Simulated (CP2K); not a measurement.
TePb2S: band structure with PBEsol

The system is TePb2S.

```
Pb Te S
1.0
     7.69993    0.00000    0.00000
     6.41754    4.25490    0.00000
     6.41754    1.93420    3.78986
Pb Te S
2 1 1
Direct
  0.25829 0.25829 0.25829
  0.74171 0.74171 0.74171
  0.50000 0.50000 0.50000
  0.00000 0.00000 0.00000
```

The cell comes from a database or a generator and needn't be the stable form of this composition.

```yaml
Program: CP2K 2026.2
Task: band structure
Functional: PBEsol
Potentials_or_basis: POTENTIAL_UZH Pb GTH-PBE-q4, Te GTH-PBE-q6, S GTH-PBE-q6; TZVP-MOLOPT-PBE-GTH basis
Density_cutoff: 6123 eV
k_mesh: 7 × 7 × 7
Occupations: fermi-dirac, width 0.05 eV
Spin: no spin polarisation
SCF_solver: diagonalisation with k points
Quickstep_method: GPW
EPS_DEFAULT: 1.0E-9
EPS_SCF: 1.0E-6
MAX_SCF: 100
SCF_GUESS: ATOMIC
k_points_reduced_by_the_point_group: yes
Mesh_centred_on_Gamma: yes
CHOLESKY: OFF
EPS_EIGVAL: 1.0E-7
MIXING_METHOD: BROYDEN_MIXING
MIXING_ALPHA: 0.4
NBUFFER: 8
NGRIDS: 5
Basis_sets: Pb TZVP-MOLOPT-PBE-GTH-q4, Te TZVP-MOLOPT-PBE-GTH-q6, S TZVP-MOLOPT-PBE-GTH-q6
Potentials: Pb GTH-PBE-q4 of POTENTIAL_UZH, Te GTH-PBE-q6 of POTENTIAL_UZH, S GTH-PBE-q6 of POTENTIAL_UZH
ADDED_MOS: "[14]"
Points_a_segment_of_the_path_NPOINTS: 8
Bands_added_on_the_path: 4
MPI_ranks: 3
REL_CUTOFF_Ry: 60 Ry
MIXING_BETA_1/bohr: 1.5 1/bohr
CUTOFF_of_the_grids: 450 Ry
```

```
Pressure                : -0.7 GPa
Largest force           : 0.054 eV/Å
Band gap on the k mesh  : 0.53 eV, direct
Band gap along the path : 0.40 eV, indirect (least direct gap 0.44 eV)
Mulliken charges        : Pb +0.62; Te -0.51; S -0.73 e
```

Forces in eV/Å, atoms in the order of the input:
```
Pb   0.051  0.015  0.009
Pb  -0.051 -0.015 -0.009
Te   0.000  0.000  0.000
S    0.000  0.000  0.000
```

Levels at the corners of the path, in eV from the valence-band top:
```
point  band 6  band 7  band 8  band 9  band 10  band 11  band 12  band 13  band 14  band 15
    Γ   -2.08   -1.65   -0.80   -0.80     0.00     0.53     1.60     1.60     4.72     4.72
    L   -3.29   -2.84   -2.10   -2.01    -1.89     2.96     3.04     3.37     3.50     3.84
   B1   -3.87   -2.87   -2.50   -1.45    -1.40     2.17     2.43     3.10     4.11     4.69
    B   -3.87   -2.87   -2.50   -1.45    -1.40     2.17     2.43     3.10     4.11     4.69
    Z   -2.09   -1.11   -0.91   -0.90    -0.90     2.24     2.50     2.66     2.66     3.02
    Γ   -2.08   -1.65   -0.80   -0.80     0.00     0.53     1.60     1.60     4.72     4.72
    X   -3.49   -3.24   -2.26   -1.90    -0.76     1.59     2.68     3.11     4.19     4.71
    Q   -3.49   -3.24   -2.26   -1.90    -0.76     1.59     2.68     3.11     4.19     4.71
    F   -3.13   -3.00   -1.35   -1.19    -0.04     0.40     1.63     1.67     3.59     5.32
   P1   -3.07   -2.90   -1.96   -1.35    -0.60     0.95     1.93     2.41     3.70     5.27
    Z   -2.09   -1.11   -0.91   -0.90    -0.90     2.24     2.50     2.66     2.66     3.02
    L   -3.29   -2.84   -2.10   -2.01    -1.89     2.96     3.04     3.37     3.50     3.84
    P   -3.07   -2.90   -1.96   -1.35    -0.60     0.95     1.93     2.41     3.70     5.27
```

It took 27 s on 3 MPI ranks on Arm Neoverse V1 (shared host).

Caveat: Mulliken charges move with the basis; the potentials were made for another functional, which shifts forces and pressure; spin-orbit coupling is left out, which as a rule narrows the gap of such compounds by several tenths of an eV; the mesh misses the band edges, which the band path finds closer together; the basis of atomic orbitals isn't converged, which shifts pressures, moduli and gaps.
